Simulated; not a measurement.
# Na3SbF6: a trial structure relaxed

Aim: relax Na3SbF6 from this start, structure listed in a database for this formula (P-1, No. 2), and see where it ends.

Method: DFT PBE, scalar-relativistic, plane waves, PAW.

## 1. The starting structure

Symmetry: P-1, No. 2, triclinic system. Conventional cell: a = 4.911 Å, b = 6.216 Å, c = 6.473 Å, α = 110.47°, β = 108.11°, γ = 90.15°. Around Na (site symmetry -1) lie 4 F at 2.25 to 2.26 Å. Around Na (site symmetry -1) lie 4 F at 2.18 to 2.25 Å. Around Na (site symmetry -1) lie 4 F at 2.29 to 2.33 Å. Sb (site symmetry -1) is surrounded by 6 F at 2.22 to 2.25 Å. F (site symmetry 1) has 1 Sb at 2.25 Å and 2 Na at 2.25 to 2.29 Å as nearest neighbours. F (site symmetry 1) is surrounded by 1 Sb at 2.22 Å and 2 Na at 2.25 to 2.33 Å. F (site symmetry 1) is surrounded by 2 Na at 2.18 to 2.26 Å and 1 Sb at 2.25 Å.

As a file:

```
CELL_PARAMETERS angstrom
4.91063 0.00000 0.00000
-0.01664 6.21602 0.00000
-2.01223 -2.26910 5.71836
ATOMIC_POSITIONS crystal
Na 0.50000 0.50000 0.00000
Na 0.00000 0.00000 0.50000
Na 0.00000 0.50000 0.50000
Sb 0.00000 0.00000 0.00000
F 0.25648 0.20120 0.37794
F 0.74352 0.79880 0.62206
F 0.29277 0.76497 0.86044
F 0.70723 0.23503 0.13956
F 0.08406 0.25910 0.84867
F 0.91594 0.74090 0.15133
```

## 2. Quick check of gap, pressure and forces

input.yaml

```yaml
crystal:
  lattice:
    - [4.9106317184, 0.0, 0.0]
    - [-0.0166397934, 6.216017886, 0.0]
    - [-2.0122272202, -2.2690975877, 5.7183616242]
  atoms:
    - { symbol: Na, position: [0.5, 0.5, 0.0] }
    - { symbol: Na, position: [0.0, 0.0, 0.5] }
    - { symbol: Na, position: [0.0, 0.5, 0.5] }
    - { symbol: Sb, position: [0.0, 0.0, 0.0] }
    - { symbol: F, position: [0.256481, 0.2012, 0.377938] }
    - { symbol: F, position: [0.743519, 0.7988, 0.622062] }
    - { symbol: F, position: [0.292766, 0.764972, 0.860441] }
    - { symbol: F, position: [0.707234, 0.235028, 0.139559] }
    - { symbol: F, position: [0.084063, 0.259104, 0.848666] }
    - { symbol: F, position: [0.915937, 0.740896, 0.151334] }
basis:
  ecutwfc: 420
kpoints:
  mp_grid: { grid: [4, 4, 4] }
hamiltonian:
  xc: pbe
scf:
  occupations: { method: gaussian, width: 0.1 }
  lower_state_search: "off"
output:
  forces: true
  stress: true
  eigenvalues: true
```

Command:

```
$ dft run input.yaml --threads 1 --pin off --max-ram 2560MiB --backend cpu --events-out ev --progress --plain --runs-dir out
```

The log of the run:

```text
Warning: RAYON_NUM_THREADS=1 ignored (pool sized by the plan → 1); use --threads N
Engine: dft, aarch64-unknown-linux-gnu
Pseudopotentials: kind: paw
Pseudopotential: Na, paw, valence charge 9, recommended cutoff 420 eV (normal), Na.paw
Pseudopotential: Sb, paw, valence charge 15, recommended cutoff 420 eV (normal), Sb.paw
Pseudopotential: F, paw, valence charge 7, recommended cutoff 420 eV (normal), F.paw
Functional definition: PBE
  parameter kappa = 0.804
  parameter beta = 0.06672455060314922
  exchange = pbe_x(kappa = kappa, mu = beta*pi^2/3)
  correlation = pbe_c(beta = beta)
Crystal: 10 atoms, lattice volume = 174.551 Å³
Basis set: ecut = 420 eV, 3435 PW (Γ), exchange–correlation on 72×90×90 points (8 copies of the dense FFT grid, shifted against one another)
Bands: 52, of which v1, the nominal top of the filled ones, is band 42 counted from 1 (41 counted from 0)
Symmetry: 2 space group operations
Space group: P-1 (ITA 2), of the structure as read, at distance tolerance 5.6e-5 Å
k-points: 36 of 64
Non-local potential: Na, projectors of the file, l = 0: 3, l = 1: 2, l = 2: 1
Non-local potential: Sb, projectors of the file, l = 0: 2, l = 1: 2, l = 2: 2, l = 3: 2
Non-local potential: F, projectors of the file, l = 0: 2, l = 1: 2, l = 2: 1
PAW form: soft (Blöchl's): semilocal exchange-correlation on the pseudo side does not see the compensation charge
PAW one-centre angular grid: Na, 110 points (default); XC on 64 Gauss nodes
PAW one-centre angular grid: Sb, 590 points (default); XC on 64 Gauss nodes
PAW one-centre angular grid: F, 110 points (default); XC on 64 Gauss nodes
Initial density: superposition of atomic densities (neutral atoms: chi_scale 0, normalization atom), corrected by the library's trained network
Initial wavefunctions: pseudopotential atomic-orbital guess
Functional: x = pbe(κ = 0.804, μ = 0.2195149727645171), c = pbe(β = 0.06672455060314922)
SCF iter   1: F=—  HF=-15801.748001 eV  |F-HF|=—  |Δ(HF+E_count)|=         —  Δρ=1.62e-3  dr2=3.19e-3  ethr=1.77e-3  ⟨swp⟩=7.3  Hψ=7900  notcnv=0  defer=29
preconditioner: auto → Resta (q_TF=auto, 2.415 Å⁻¹)  ε∞=2.4  [insulator: Δε(μ)=3.691 eV  Ē_g=21.028 eV  σ=0.100 eV  W_gap=1.00  n_scr=40 (ndim 8)  ℏωp=24.8 eV  f_vac=0.297  D(μ)=0.00/eV (n_scr^D=0)  ε∞_Penn≈2.4]
SCF iter   2: F=—  HF=-15801.746507 eV  |F-HF|=—  |Δ(HF+E_count)|=   1.49e-3  Δρ=8.43e-4  dr2=8.09e-4  ethr=3.79e-6  ⟨swp⟩=2.0  Hψ=3672  notcnv=0  defer=46
SCF iter   3: F=—  HF=-15801.746820 eV  |F-HF|=—  |Δ(HF+E_count)|=   3.14e-4  Δρ=4.80e-4  dr2=2.58e-4  ethr=9.63e-7  ⟨swp⟩=2.0  Hψ=2600  notcnv=0  defer=15
automatic band count: iteration 3 solves 51 bands in place of 52: the levels show a gap, and the empty bands left out lie too high to hold charge; the band table lists the bands solved (type scf.n_extra_bands for more)
SCF iter   4: F=—  HF=-15801.746819 eV  |F-HF|=—  |Δ(HF+E_count)|=   1.23e-6  Δρ=8.52e-5  dr2=1.19e-5  ethr=3.07e-7  ⟨swp⟩=2.0  Hψ=2406  notcnv=0  defer=15
SCF iter   5: F=—  HF=-15801.746830 eV  |F-HF|=—  |Δ(HF+E_count)|=   1.11e-5  Δρ=5.04e-5  dr2=2.95e-6  ethr=1.42e-8  ⟨swp⟩=2.0  Hψ=3129  notcnv=0  defer=15
SCF iter   6: F=—  HF=-15801.746830 eV  |F-HF|=—  |Δ(HF+E_count)|=   3.47e-7  Δρ=1.99e-5  dr2=4.10e-7  ethr=3.52e-9  ⟨swp⟩=2.0  Hψ=3129  notcnv=0  defer=15
SCF iter   7: F=—  HF=-15801.746830 eV  |F-HF|=—  |Δ(HF+E_count)|=   1.27e-7  Δρ=1.40e-5  dr2=2.23e-7  ethr=1.19e-10  ⟨swp⟩=11.2  Hψ=8628  notcnv=0
SCF iter   8: F=-15801.746830 eV  HF=-15801.746830 eV  |F-HF|=1.71e-9  |Δ(HF+E_count)|=   1.06e-8  Δρ=1.40e-6  dr2=2.56e-9  ethr=1.19e-10  ⟨swp⟩=4.0  Hψ=7079  notcnv=0
SCF 1 converged in 8 iterations: F = -15801.746830 eV  dr2 = 2.56e-9
SCF converged after 8 iterations
Free energy (F): -15801.746830 eV
Harris-Foulkes:  -15801.746830 eV  (|F-HF|=1.71e-9)
Internal energy: -15801.746830 eV  (E = F + TS)
E sigma→0 (E₀):  -15801.746830 eV
Fermi energy:    3.700124 eV
--- Per-component energies (eV) ---
  E_band       = -1196.253391
  E_kinetic    = 1808.112948
  E_local      = -10235.244611  (includes V_loc(G=0)·N_el)
  E_nonlocal   = 1145.685089
  E_hartree    = 3975.319194
  E_xc         = -736.928659
  E_vxc        = -863.204589  (∫ρ·V_xc dr)
  E_paw        = -6563.332034  (= ΣΔE_a)
  E_vpaw       = -1002.251467  (= ΣTr[D̂ρ^β])
  E_aug_tail   = 0.012071  (compensation charges beyond the density's cutoff)
  E_ewald      = -5195.370828
  E_smearing   = -0.000000  (= −TS)
  E_closure    = -0.000000  (closes the sum)
  Σ components = -15801.746830   (vs F -15801.746830, Δ=0.00e0)
--- Forces (eV/Å), atoms counted from 1 ---
  atom   1  Na     0.00000000     0.00000000     0.00000000
  atom   2  Na     0.00000000     0.00000000     0.00000000
  atom   3  Na     0.00000000     0.00000000     0.00000000
  atom   4  Sb     0.00000000     0.00000000     0.00000000
  atom   5  F     -0.00751725    -0.03083893     0.04605817
  atom   6  F      0.00751725     0.03083893    -0.04605817
  atom   7  F      0.02366180    -0.04811258    -0.04979114
  atom   8  F     -0.02366180     0.04811258     0.04979114
  atom   9  F      0.00080620     0.00256490    -0.01208867
  atom  10  F     -0.00080620    -0.00256490     0.01208867
  max |Σ_I F_I| component: 0.00e0 eV/Å
--- Stress (GPa, compression-positive) ---
        0.162537      -0.005296       0.000955
       -0.005296       0.479735      -0.259571
        0.000955      -0.259571       0.337216
  P = ⅓ Tr σ = 0.3265 GPa (3.265 kbar)
--- Band table (eV; the first three rows and the last of 36) ---
  k-point 0: bands = ["-48.0944", "-47.8252", "-47.6451", "-26.6246", "-26.6051", "-26.6034", "-26.5678", "-26.5669", "-20.3248", "-20.3077", "-20.1671", "-20.0711", "-19.9485", "-19.8321", "-19.8041", "-19.7541", "-19.6394", "-19.6038", "-19.5119", "-19.3255", "-19.1366", "-19.0677", "-19.0437", "-6.3075", "-2.7592", "-2.6099", "-2.3205", "-1.7345", "-1.6913", "-1.2676", "-1.2348", "-1.1546", "-1.1192", "-0.9357", "-0.8417", "-0.8019", "-0.7572", "-0.6658", "-0.6591", "-0.3554", "-0.2709", "1.2824", "6.0883", "6.6581", "6.9941", "7.6730", "9.5551", "10.4354", "10.9806", "11.0404", "12.5865"]
  k-point 1: bands = ["-48.0944", "-47.8252", "-47.6451", "-26.6247", "-26.6051", "-26.6034", "-26.5679", "-26.5669", "-20.3517", "-20.2635", "-20.1457", "-20.0700", "-19.9614", "-19.8545", "-19.8258", "-19.8017", "-19.6374", "-19.6040", "-19.3840", "-19.3577", "-19.1356", "-19.0893", "-19.0566", "-6.2840", "-2.8093", "-2.6163", "-2.2555", "-1.6609", "-1.6238", "-1.2710", "-1.2582", "-1.2359", "-1.1544", "-1.0816", "-0.8664", "-0.8093", "-0.7458", "-0.7076", "-0.6287", "-0.3510", "-0.2907", "1.5110", "6.0506", "6.4195", "7.1292", "8.0593", "9.0952", "10.3195", "10.6622", "11.5046", "12.5124"]
  k-point 2: bands = ["-48.0944", "-47.8252", "-47.6451", "-26.6248", "-26.6052", "-26.6034", "-26.5680", "-26.5669", "-20.3753", "-20.2028", "-20.0980", "-20.0617", "-20.0168", "-19.9577", "-19.8253", "-19.8006", "-19.6373", "-19.5127", "-19.4462", "-19.2386", "-19.1760", "-19.1484", "-19.0422", "-6.2599", "-2.8621", "-2.6251", "-2.1601", "-1.5967", "-1.4606", "-1.4005", "-1.3127", "-1.2689", "-1.2518", "-1.1608", "-0.8887", "-0.8135", "-0.7341", "-0.7221", "-0.6211", "-0.3393", "-0.3181", "1.7282", "5.9558", "6.3728", "7.2264", "8.1480", "9.0562", "9.9664", "10.7623", "11.6790", "12.1996"]
  k-point 35: bands = ["-48.0943", "-47.8252", "-47.6451", "-26.6247", "-26.6043", "-26.6042", "-26.5679", "-26.5670", "-20.2546", "-20.2446", "-20.1543", "-20.0837", "-20.0168", "-20.0091", "-19.8099", "-19.7673", "-19.6385", "-19.5519", "-19.3197", "-19.2384", "-19.1956", "-19.1296", "-19.1263", "-6.3520", "-2.7523", "-2.6367", "-2.2505", "-1.8131", "-1.5778", "-1.4040", "-1.3343", "-1.2723", "-1.0743", "-1.0740", "-0.9497", "-0.9030", "-0.6706", "-0.6014", "-0.4426", "-0.3801", "-0.3601", "1.8437", "5.7764", "6.7806", "7.6984", "8.7791", "9.1052", "9.2670", "10.0842", "10.7340", "12.1843"]
```

Run time: 19 s. Hardware: 1 thread of Arm Neoverse V1, shared host; peak memory 0.53 GiB.

The probe gives pressure 0.3 GPa, largest force 0.07 eV/Å, gap on this mesh 3.69 eV. The gap decides the next run's mesh: 6×4×4 points and a smearing of 0.02 eV.

[end of part 1 of 3]
